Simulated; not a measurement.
# WSe₂ with one F guest: a guest moving over a lattice plane, part 2 of 3

How does the energy of WSe₂ with one F guest (13 atoms in the cell, cell charge −1) change over two coordinates at once? A grid of runs gives the map.

DFT PBE+D3(BJ), scalar-relativistic, plane waves, PAW.

## 7. The run at (5/6, 0/6) of the map's two axes

Input file input.yaml:

```yaml
crystal:
  lattice:
    - [3.2789855179, -5.6793695143, 0.0]
    - [-6.5579710358, 0.0, 0.0]
    - [0.0, 0.0, -7.0056196758]
  atoms:
    - { symbol: W, position: [0.0, 0.5, 1.0] }
    - { symbol: W, position: [0.5, 0.5, 1.0] }
    - { symbol: W, position: [0.0, 1.0, 1.0] }
    - { symbol: W, position: [0.5, 1.0, 1.0] }
    - { symbol: Se, position: [0.1666666667, 0.3333333333, 0.7594471778] }
    - { symbol: Se, position: [0.6666666667, 0.3333333333, 0.7594471778] }
    - { symbol: Se, position: [0.1666666667, 0.8333333333, 0.7594471778] }
    - { symbol: Se, position: [0.6666666667, 0.8333333333, 0.7594471778] }
    - { symbol: Se, position: [0.1666666667, 0.3333333333, 0.2405528222] }
    - { symbol: Se, position: [0.6666666667, 0.3333333333, 0.2405528222] }
    - { symbol: Se, position: [0.1666666667, 0.8333333333, 0.2405528222] }
    - { symbol: Se, position: [0.6666666667, 0.8333333333, 0.2405528222] }
    - { symbol: F, position: [0.5316868847, 0.6467071027, -0.6267233062] }
total_charge: -1
basis:
  ecutwfc: 420
kpoints:
  mp_grid: { grid: [6, 6, 4] }
hamiltonian:
  xc: pbe
  pseudopotentials: { kind: paw, paw: { folder: soft_1 } }
  dispersion: d3bj
scf:
  occupations: { method: gaussian, width: 0.05 }
output:
  forces: true
  stress: true
  eigenvalues: true
  write_density: true
  write_potential: true
  elf: true
  volumetric_format: npy
```

Started as:

```bash
$ dft run input.yaml --threads 4 --pin off --max-ram 8192MiB --backend cpu --events-out ev --progress --plain --runs-dir out
```

The log of the run:

```text
[... 42 lines left out ...]
SCF 1 converged in 14 iterations: F = -86097.117606 eV  dr2 = 8.39e-8
SCF converged after 14 iterations
Free energy (F): -86097.117606 eV
Harris-Foulkes:  -86097.117606 eV  (|F-HF|=5.92e-8)
Internal energy: -86097.117545 eV  (E = F + TS)
E sigma→0 (E₀):  -86097.117576 eV
Entropy (-TS):   -0.000060 eV (-0.005 meV/atom)
Fermi energy:    12.814306 eV
--- Per-component energies (eV) ---
  E_band       = -3584.176604
  E_kinetic    = 2813.744744
  E_local      = -27449.830707  (includes V_loc(G=0)·N_el)
  E_nonlocal   = -2844.977714
  E_hartree    = 13945.377650
  E_xc         = -1847.060713
  E_vxc        = -1771.911306  (∫ρ·V_xc dr)
  E_paw        = -51556.090294  (= ΣΔE_a)
  E_vpaw       = -2221.962698  (= ΣTr[D̂ρ^β])
  E_aug_tail   = -0.001742  (compensation charges beyond the density's cutoff)
  E_ewald      = -19152.910264
  E_disp       = -5.368505  (pairwise vdW)
  E_smearing   = -0.000060  (= −TS)
  E_closure    = -0.000000  (closes the sum)
  E_deformation_potential = -17.611418  (in the stress; not in F)
  Σ components = -86097.117606   (vs F -86097.117606, Δ=0.00e0)
--- Forces (eV/Å), atoms counted from 1 ---
  atom   1  W      0.16372876    -0.03487468     0.15916916
  atom   2  W      0.34739389     0.11896639     1.45023991
  atom   3  W     -0.55217451    -0.28262443     1.39358824
  atom   4  W      0.15325593    -0.50001545     0.31162004
  atom   5  Se     0.07318892     0.08212356    -0.09415531
  atom   6  Se     0.06353719    -0.04030566     0.03766893
  atom   7  Se     0.15836983     0.06706215     0.16038505
  atom   8  Se    -0.06624468    -0.11268308    -0.25061189
  atom   9  Se     0.77686012     1.29049660     0.58862983
  atom  10  Se     0.35966657    -0.04549987     0.03855721
  atom  11  Se    -0.11671627     0.00291380    -0.11061622
  atom  12  Se   -12.92612290   -12.29706592    13.38072339
  atom  13  F     11.56524744    11.75146051   -17.06504690
  max |Σ_I F_I| component: 1.51e-4 eV/Å
--- Stress (GPa, compression-positive) ---
        6.809759       6.585521      -5.537928
        6.585522       8.497486      -6.983075
       -5.537930      -6.983076      13.255856
  P = ⅓ Tr σ = 9.5210 GPa (95.210 kbar)
--- Band table (eV; the first three rows and the last of 76) ---
  k-point 0: bands = ["-62.3993", "-62.2330", "-62.1093", "-62.0438", "-37.5603", "-37.2845", "-37.2128", "-36.9813", "-36.9783", "-36.0545", "-36.0522", "-36.0294", "-36.0287", "-36.0153", "-36.0150", "-36.0134", "-36.0126", "-36.0094", "-36.0085", "-36.0058", "-35.9916", "-35.9902", "-35.9871", "-35.9856", "-35.9821", "-35.9794", "-35.9778", "-35.9724", "-35.9664", "-35.9581", "-35.9566", "-35.9422", "-35.9414", "-35.9379", "-35.9342", "-35.9270", "-35.9256", "-35.9243", "-35.9237", "-35.9147", "-35.9074", "-35.9037", "-35.8927", "-35.8839", "-26.7053", "-26.6782", "-26.6502", "-26.5728", "-26.5238", "-26.4532", "-26.4159", "-26.3879", "-26.3640", "-26.3173", "-26.2567", "-26.2021", "-17.2010", "-3.3161", "-2.2861", "-1.9524", "-1.3790", "-1.3375", "-1.2070", "-1.0655", "-1.0406", "2.4151", "2.6015", "2.8663", "4.9647", "5.1900", "5.3725", "5.4451", "6.4037", "6.6886", "6.9021", "7.0137", "7.5299", "7.6188", "8.5812", "8.6652", "8.8322", "9.2820", "9.3125", "9.7316", "9.7942", "9.9827", "10.0991", "10.2891", "10.3324", "10.4024", "10.4589", "10.4906", "10.5656", "10.7345", "11.0399", "12.6948", "14.0780", "14.1293", "14.1585", "14.1858", "14.2441", "14.3464", "14.5887", "14.6041", "14.6288", "15.1272", "15.5174", "15.6094", "15.6693", "15.7095", "15.7663", "15.8879", "16.0581", "16.1816", "16.2998", "17.7440"]
  k-point 1: bands = ["-62.3993", "-62.2330", "-62.1093", "-62.0438", "-37.5603", "-37.2845", "-37.2128", "-36.9813", "-36.9783", "-36.0545", "-36.0522", "-36.0294", "-36.0287", "-36.0153", "-36.0150", "-36.0134", "-36.0126", "-36.0094", "-36.0085", "-36.0058", "-35.9916", "-35.9902", "-35.9871", "-35.9856", "-35.9821", "-35.9794", "-35.9777", "-35.9724", "-35.9664", "-35.9581", "-35.9566", "-35.9422", "-35.9414", "-35.9379", "-35.9342", "-35.9270", "-35.9256", "-35.9243", "-35.9237", "-35.9147", "-35.9074", "-35.9037", "-35.8927", "-35.8839", "-26.7053", "-26.6782", "-26.6502", "-26.5728", "-26.5238", "-26.4532", "-26.4159", "-26.3879", "-26.3640", "-26.3173", "-26.2567", "-26.2021", "-17.2010", "-3.2985", "-2.2629", "-2.0133", "-1.3416", "-1.3077", "-1.2071", "-1.1104", "-1.0810", "2.4488", "2.6158", "2.8003", "5.1019", "5.3058", "5.4059", "5.5276", "6.3161", "6.6090", "6.8779", "7.2607", "7.5538", "7.7757", "8.5601", "8.6476", "8.8022", "9.1194", "9.2372", "9.2594", "9.3403", "9.3957", "9.9603", "10.3854", "10.4487", "10.5649", "10.5722", "10.5802", "10.7382", "10.8549", "11.3250", "12.7140", "14.1260", "14.1615", "14.2127", "14.2985", "14.3818", "14.4420", "14.5692", "14.6034", "14.6749", "15.0431", "15.0929", "15.1902", "15.4792", "15.8912", "15.9566", "15.9692", "16.0547", "16.3058", "16.5889", "17.5961"]
  k-point 2: bands = ["-62.3993", "-62.2330", "-62.1093", "-62.0438", "-37.5603", "-37.2845", "-37.2128", "-36.9813", "-36.9783", "-36.0545", "-36.0522", "-36.0294", "-36.0287", "-36.0153", "-36.0150", "-36.0134", "-36.0126", "-36.0094", "-36.0085", "-36.0058", "-35.9916", "-35.9902", "-35.9871", "-35.9856", "-35.9821", "-35.9794", "-35.9777", "-35.9724", "-35.9664", "-35.9581", "-35.9566", "-35.9422", "-35.9414", "-35.9379", "-35.9342", "-35.9270", "-35.9256", "-35.9243", "-35.9237", "-35.9147", "-35.9074", "-35.9037", "-35.8927", "-35.8839", "-26.7053", "-26.6782", "-26.6502", "-26.5728", "-26.5238", "-26.4532", "-26.4159", "-26.3879", "-26.3640", "-26.3173", "-26.2567", "-26.2021", "-17.2009", "-3.2803", "-2.2126", "-2.1023", "-1.2783", "-1.2603", "-1.2072", "-1.1842", "-1.1347", "2.4931", "2.6304", "2.7270", "5.1895", "5.4010", "5.4655", "5.7001", "6.2229", "6.5641", "6.8882", "7.5159", "7.6936", "7.8877", "8.4631", "8.5418", "8.6032", "8.6949", "8.9047", "9.0176", "9.3143", "9.3450", "9.8436", "10.3789", "10.4392", "10.6266", "10.6832", "10.7063", "10.7925", "10.9355", "11.5216", "12.7330", "14.1345", "14.1710", "14.2244", "14.4704", "14.5329", "14.5572", "14.5811", "14.6634", "14.6955", "14.7544", "14.8068", "15.0404", "15.3209", "15.7855", "15.8908", "16.2997", "16.4456", "16.6294", "16.8904", "17.5821"]
  k-point 75: bands = ["-62.3993", "-62.2329", "-62.1094", "-62.0438", "-37.5603", "-37.2845", "-37.2128", "-36.9813", "-36.9783", "-36.0545", "-36.0522", "-36.0294", "-36.0287", "-36.0153", "-36.0145", "-36.0127", "-36.0126", "-36.0100", "-36.0085", "-36.0062", "-35.9916", "-35.9901", "-35.9871", "-35.9857", "-35.9821", "-35.9795", "-35.9777", "-35.9724", "-35.9664", "-35.9579", "-35.9566", "-35.9422", "-35.9415", "-35.9379", "-35.9342", "-35.9268", "-35.9258", "-35.9243", "-35.9239", "-35.9147", "-35.9074", "-35.9037", "-35.8927", "-35.8839", "-26.6881", "-26.6485", "-26.6430", "-26.5480", "-26.4820", "-26.4614", "-26.4307", "-26.4081", "-26.3953", "-26.3432", "-26.2693", "-26.2152", "-17.2008", "-2.5604", "-2.4453", "-2.0782", "-1.7835", "-1.5645", "-1.3023", "-1.2267", "-1.1580", "2.5436", "2.7108", "2.8730", "5.9945", "6.2520", "6.4541", "6.5140", "6.5648", "7.2164", "7.3516", "7.4408", "7.5960", "7.6941", "7.7403", "7.8309", "8.1170", "8.3092", "8.3873", "8.5552", "9.2147", "9.2269", "9.2709", "9.4028", "9.7114", "9.9918", "10.0459", "10.6201", "10.8080", "11.1307", "11.2224", "12.1152", "13.8976", "13.9147", "13.9547", "13.9932", "14.0291", "14.0557", "14.1246", "14.2543", "14.4354", "14.5528", "14.7245", "14.8710", "15.4058", "15.8407", "15.8813", "16.7215", "18.4133", "18.6404", "18.8638", "18.9109"]
```

Wall time 75 s (4 threads of Intel Xeon Platinum 8488C (Sapphire Rapids), shared host); peak memory 2 GiB.

Density in a lattice plane of the grid's cell (edges 6.56 and 7.01 Å, at 0.333 of the third edge), which holds Se.

Ten even steps from '0' (0.01 e/Å³) to '9' (54.55 e/Å³):
```
0000000000000000000000
0000000000000000000000
0000000000000000000000
0003410000000034000000
0007920000000179100000
0001100000000011000000
0000000000000000000000
0000000000000000000000
0000000000000000000000
0000000000000000000000
0000000000000000000000
0000000000000000000000
0000000000000000000000
0001100000000011000000
0007920000000179100000
0003410000000034000000
0000000000000000000000
0000000000000000000000
0000000000000000000000
0000000000000000000000
```
Columns run along the first of these edges and rows up along the second, over one cell in 22 and 20 even steps from the bottom left corner. Atoms in the plane (fractional): Se at (0.17, 0.76), Se at (0.67, 0.76), Se at (0.17, 0.24), Se at (0.67, 0.24).

ELF in the same plane.

Values, 12 rows by 12 columns:
```
0.24 0.53 0.54 0.54 0.23 0.16 0.24 0.53 0.53 0.53 0.25 0.14
0.63 0.70 0.44 0.71 0.61 0.21 0.59 0.71 0.42 0.71 0.61 0.21
0.68 0.58 0.09 0.58 0.67 0.18 0.65 0.58 0.08 0.58 0.67 0.20
0.64 0.84 0.82 0.84 0.64 0.09 0.61 0.84 0.82 0.84 0.61 0.09
0.29 0.74 0.83 0.75 0.29 0.03 0.30 0.75 0.83 0.74 0.29 0.03
0.03 0.06 0.07 0.05 0.02 0.01 0.02 0.06 0.07 0.06 0.03 0.01
0.31 0.76 0.83 0.72 0.19 0.02 0.25 0.74 0.83 0.75 0.30 0.03
0.63 0.84 0.82 0.84 0.58 0.07 0.59 0.84 0.81 0.84 0.61 0.09
0.67 0.57 0.09 0.59 0.69 0.19 0.66 0.58 0.08 0.58 0.66 0.18
0.63 0.70 0.43 0.71 0.64 0.21 0.62 0.71 0.42 0.71 0.61 0.21
0.25 0.53 0.52 0.52 0.24 0.15 0.25 0.53 0.53 0.53 0.25 0.14
0.21 0.20 0.18 0.20 0.21 0.36 0.21 0.20 0.18 0.19 0.22 0.37
```
Columns run along the first of these edges and rows up along the second, over one cell in 12 and 12 even steps from the bottom left corner. Atoms in the plane (fractional): Se at (0.17, 0.76), Se at (0.67, 0.76), Se at (0.17, 0.24), Se at (0.67, 0.24).

Both are smooth fields of the valence electrons: close to the nuclei they are not physical.

The highest ELF values outside the cores: 0.92 beside Se, off the lines to its neighbours, 0.9 Å from Se; 0.88 in the shell around Se, 0.9 Å from Se; 0.83 beside F, off the lines to its neighbours, 0.5 Å from F.

## 8. The same system, input altered

Changes to input.yaml since step 7:

```diff
@@ -29,10 +29,7 @@
 scf:
-  occupations: { method: gaussian, width: 0.05 }
+  occupations: { method: fixed }
+  max_iter: 80
 output:
   forces: true
+  eigenvalues: true
   stress: true
-  eigenvalues: true
-  write_density: true
-  write_potential: true
-  elf: true
-  volumetric_format: npy
```

Started as:

```bash
$ dft run input.yaml --threads 4 --pin off --max-ram 8192MiB --backend cpu --events-out ev --progress --plain --runs-dir out
```

The log of the run, cut to the lines that bear on the results:

```text
Warning: RAYON_NUM_THREADS=4 ignored (pool sized by the plan → 4); use --threads N
[...]
[... 5 set-up lines as earlier in the session ...]
[...]
Crystal: 13 atoms, lattice volume = 260.925 Å³
[...]
  atom   5  Se     0.07314208     0.08227184    -0.09431949
  atom   6  Se     0.06363852    -0.04042093     0.03748086
  atom   7  Se     0.15849129     0.06713486     0.16020979
  atom   8  Se    -0.06630682    -0.11271181    -0.25069759
[...]
--- Stress (GPa, compression-positive) ---
        6.810819       6.585871      -5.537854
        6.585871       8.498464      -6.983083
       -5.537852      -6.983081      13.257357
  P = ⅓ Tr σ = 9.5222 GPa (95.222 kbar)
--- Band table (eV; the first three rows and the last of 76) ---
[...]
```

Wall time 61 s (4 threads of Intel Xeon Platinum 8488C (Sapphire Rapids), shared host); peak memory 2 GiB.

## 9. A look at that input

The run converged and reported no error, with warnings (metallic iterate). That alone doesn't make the input a sound one.

Fixed occupations are right only where a gap separates filled from empty bands at every k-point. This system has one (0.16 eV on the mesh), so they are sound here.

The occupations need no remedy; a run with other occupations serves as a check.

```tsv
run	ending	energy change	pressure (GPa)	gap (eV)	force (eV/Å)	cycles	time
step 7	converged	0	9.5	0.16	23.73	14	75 s
altered	converged	0.0 meV/atom (σ→0)	9.5	0.16	23.73	15	61 s
```

Changing the smearing leaves the energy as it was (0.0 meV/atom).

## 10. The run at (3/6, 0/6) of the map's two axes

Changes to input.yaml since step 7:

```diff
@@ -18,3 +18,3 @@
     - { symbol: Se, position: [0.6666666667, 0.8333333333, 0.2405528222] }
-    - { symbol: F, position: [0.5316868847, 0.6467071027, -0.6267233062] }
+    - { symbol: F, position: [0.365020218, 0.4800404361, -0.2933899729] }
 total_charge: -1
```

Started as:

```bash
$ dft run input.yaml --threads 4 --pin off --max-ram 8192MiB --backend cpu --events-out ev --progress --plain --runs-dir out
```

The log of the run, cut to the lines that bear on the results:

```text
[...]
SCF converged after 15 iterations
Free energy (F): -86085.372434 eV
[...]
E sigma→0 (E₀):  -86085.372428 eV
Entropy (-TS):   -0.000011 eV (-0.001 meV/atom)
Fermi energy:    12.835894 eV
[...]
--- Forces (eV/Å), atoms counted from 1 ---
  atom   1  W      0.61752042    -0.10084010     0.00805808
  atom   2  W      0.80859852    -2.14975019    -5.22970498
  atom   3  W     -0.25430209     0.30483584    -0.84751351
[...]
  atom   5  Se    19.40950519    73.18538420   -21.67274860
  atom   6  Se     0.51972533    -0.53530064     0.15728676
  atom   7  Se    -0.03632497     0.14689315     0.19996886
  atom   8  Se    -2.30988298    -3.45389864    -0.56156871
[...]
--- Stress (GPa, compression-positive) ---
        5.956516      15.808814      -5.596059
       15.808816      55.924775     -12.606909
       -5.596059     -12.606905      12.386778
  P = ⅓ Tr σ = 24.7560 GPa (247.560 kbar)
--- Band table (eV; the first three rows and the last of 76) ---
[...]
```

Run time: 86 s. Hardware: 4 threads of Intel Xeon Platinum 8488C (Sapphire Rapids), shared host; peak memory 2 GiB.

## 11. Changed: xc rpbe, hubbard.sites [{species: W, l: d, u_eff: 6.0}], hubbard.double_counting fll, scf.algorithm density_mixing, ecutwfc left out

Changes to input.yaml since step 10:

```diff
@@ -20,4 +20,2 @@
 total_charge: -1
-basis:
-  ecutwfc: 420
 kpoints:
@@ -25,14 +23,12 @@
 hamiltonian:
-  xc: pbe
+  xc: rpbe
   pseudopotentials: { kind: paw, paw: { folder: soft_1 } }
   dispersion: d3bj
+  hubbard: { sites: [{ species: W, l: d, u_eff: 6.0 }], double_counting: fll }
 scf:
   occupations: { method: gaussian, width: 0.05 }
+  algorithm: density_mixing
 output:
   forces: true
+  eigenvalues: true
   stress: true
-  eigenvalues: true
-  write_density: true
-  write_potential: true
-  elf: true
-  volumetric_format: npy
```

Started as:

```bash
$ dft run input.yaml --threads 4 --pin off --max-ram 8192MiB --backend cpu --events-out ev --progress --plain --runs-dir out
```

The log of the run, cut to the lines that bear on the results:

```text
Warning: RAYON_NUM_THREADS=4 ignored (pool sized by the plan → 4); use --threads N
W: projections on atomic orbitals take those of the free atom [Kr 4d10 4f14] 5s2 5p6 5d4 6s2, of charge +0.00 (hamiltonian.pseudopotentials.projection_atoms); the dataset's partial waves leave at most 6.5e-5 of an orbital's norm unspanned inside its sphere
[...]
  atom   5  Se    19.58498407    73.67397616   -22.24633872
  atom   6  Se     0.47929876    -0.55017729    -0.37895176
  atom   7  Se     0.04880774     0.02503223    -0.50110916
  atom   8  Se    -2.31306252    -3.61207715    -1.08210290
[...]
--- Stress (GPa, compression-positive) ---
       -8.462102      15.759823      -5.693796
       15.759829      40.438115     -12.390157
       -5.693794     -12.390150       4.843934
  P = ⅓ Tr σ = 12.2733 GPa (122.733 kbar)
--- Band table (eV; the first three rows and the last of 76) ---
[...]
Occupation matrices written to <dir>
```

Run time: 78 s. Hardware: 4 threads of Intel Xeon Platinum 8488C (Sapphire Rapids), shared host; peak memory 2.8 GiB.

```tsv
run	ending	energy change	pressure (GPa)	gap (eV)	force (eV/Å)	cycles	time
step 10	converged	-	24.8	0.22	78.76	15	86 s
variant	converged	not comparable	12.3	0.54	79.41	17	78 s
```

Total energies don't compare across a change of functional; the pressure goes from 24.8 to 12.3 GPa, the gap on the mesh goes from 0.22 to 0.54 eV and the largest force goes from 78.76 to 79.41 eV/Å. The Hubbard U changed too.

## 12. The run at (4/6, 3/6) of the map's two axes

Changes to input.yaml since step 10:

```diff
@@ -18,3 +18,3 @@
     - { symbol: Se, position: [0.6666666667, 0.8333333333, 0.2405528222] }
-    - { symbol: F, position: [0.365020218, 0.4800404361, -0.2933899729] }
+    - { symbol: F, position: [0.6983535514, 0.5633737694, -0.4600566395] }
 total_charge: -1
@@ -34,5 +34 @@
   eigenvalues: true
-  write_density: true
-  write_potential: true
-  elf: true
-  volumetric_format: npy
```

Started as:

```bash
$ dft run input.yaml --threads 4 --pin off --max-ram 8192MiB --backend cpu --events-out ev --progress --plain --runs-dir out
```

The log of the run, cut to the lines that bear on the results:

```text
Warning: RAYON_NUM_THREADS=4 ignored (pool sized by the plan → 4); use --threads N
[...]
[... 5 set-up lines as earlier in the session ...]
[...]
Crystal: 13 atoms, lattice volume = 260.925 Å³
[...]
  atom   5  Se    -0.00750357    -0.03538087     0.04221812
  atom   6  Se     1.15706116     0.27434271    -0.91644598
  atom   7  Se    -0.01504243    -0.11164040    -0.00291710
  atom   8  Se    -0.54730738     0.19725548    -0.37372625
[...]
--- Stress (GPa, compression-positive) ---
        1.551328       0.327772      -0.684611
        0.327773      -1.202337      -0.553732
       -0.684611      -0.553732       3.406841
  P = ⅓ Tr σ = 1.2519 GPa (12.519 kbar)
--- Band table (eV; the first three rows and the last of 76) ---
[...]
```

Run time: 76 s. Hardware: 4 threads of Intel Xeon Platinum 8488C (Sapphire Rapids), shared host; peak memory 2 GiB.

## 13. The run at (1/6, 0/6) of the map's two axes

Changes to input.yaml since step 12:

```diff
@@ -18,3 +18,3 @@
     - { symbol: Se, position: [0.6666666667, 0.8333333333, 0.2405528222] }
-    - { symbol: F, position: [0.6983535514, 0.5633737694, -0.4600566395] }
+    - { symbol: F, position: [0.1983535514, 0.3133737694, 0.0399433605] }
 total_charge: -1
```

Started as:

```bash
$ dft run input.yaml --threads 4 --pin off --max-ram 8192MiB --backend cpu --events-out ev --progress --plain --runs-dir out
```

The log of the run, cut to the lines that bear on the results:

```text
Warning: RAYON_NUM_THREADS=4 ignored (pool sized by the plan → 4); use --threads N
[...]
[... 5 set-up lines as earlier in the session ...]
[...]
Crystal: 13 atoms, lattice volume = 260.925 Å³
[...]
  atom   5  Se    -0.91556625     0.59903173     8.55636229
  atom   6  Se     0.17941650    -0.03975918     0.53728257
  atom   7  Se     0.11659443    -0.11268638     0.53780602
  atom   8  Se     0.03342462    -0.03163625     0.10757078
[...]
--- Stress (GPa, compression-positive) ---
       13.117134       5.594917       4.253105
        5.594917      23.053968      -3.749140
        4.253106      -3.749141      37.217114
  P = ⅓ Tr σ = 24.4627 GPa (244.627 kbar)
--- Band table (eV; the first three rows and the last of 76) ---
[...]
```

It took 71 s on 4 threads of Intel Xeon Platinum 8488C (Sapphire Rapids), shared host; peak memory 2 GiB.

## 14. Point (1/6, 1/6) of the map's two axes

Changes to input.yaml since step 13:

```diff
@@ -18,3 +18,3 @@
     - { symbol: Se, position: [0.6666666667, 0.8333333333, 0.2405528222] }
-    - { symbol: F, position: [0.1983535514, 0.3133737694, 0.0399433605] }
+    - { symbol: F, position: [0.2816868847, 0.3133737694, 0.0399433605] }
 total_charge: -1
@@ -34 +34,5 @@
   eigenvalues: true
+  write_density: true
+  write_potential: true
+  elf: true
+  volumetric_format: npy
```

Started as:

```bash
$ dft run input.yaml --threads 4 --pin off --max-ram 8192MiB --backend cpu --events-out ev --progress --plain --runs-dir out
```

The log of the run, cut to the lines that bear on the results:

```text
Warning: RAYON_NUM_THREADS=4 ignored (pool sized by the plan → 4); use --threads N
[...]
[... 5 set-up lines as earlier in the session ...]
[...]
Crystal: 13 atoms, lattice volume = 260.925 Å³
[...]
  atom   5  Se    -1.55735722     1.53667424     5.55290293
  atom   6  Se    -0.13749753    -0.18910708     0.29814359
  atom   7  Se     0.10722738     0.10824637     0.26820523
  atom   8  Se    -0.29413423    -0.54964841     0.31875512
[...]
--- Stress (GPa, compression-positive) ---
       16.232399      17.991435       0.507230
       17.991435      55.171802     -14.160760
        0.507229     -14.160763      24.949051
  P = ⅓ Tr σ = 32.1178 GPa (321.178 kbar)
--- Band table (eV; the first three rows and the last of 76) ---
[...]
```

Run time: 84 s. Hardware: 4 threads of Intel Xeon Platinum 8488C (Sapphire Rapids), shared host; peak memory 1.9 GiB.

[end of part 2 of 3]
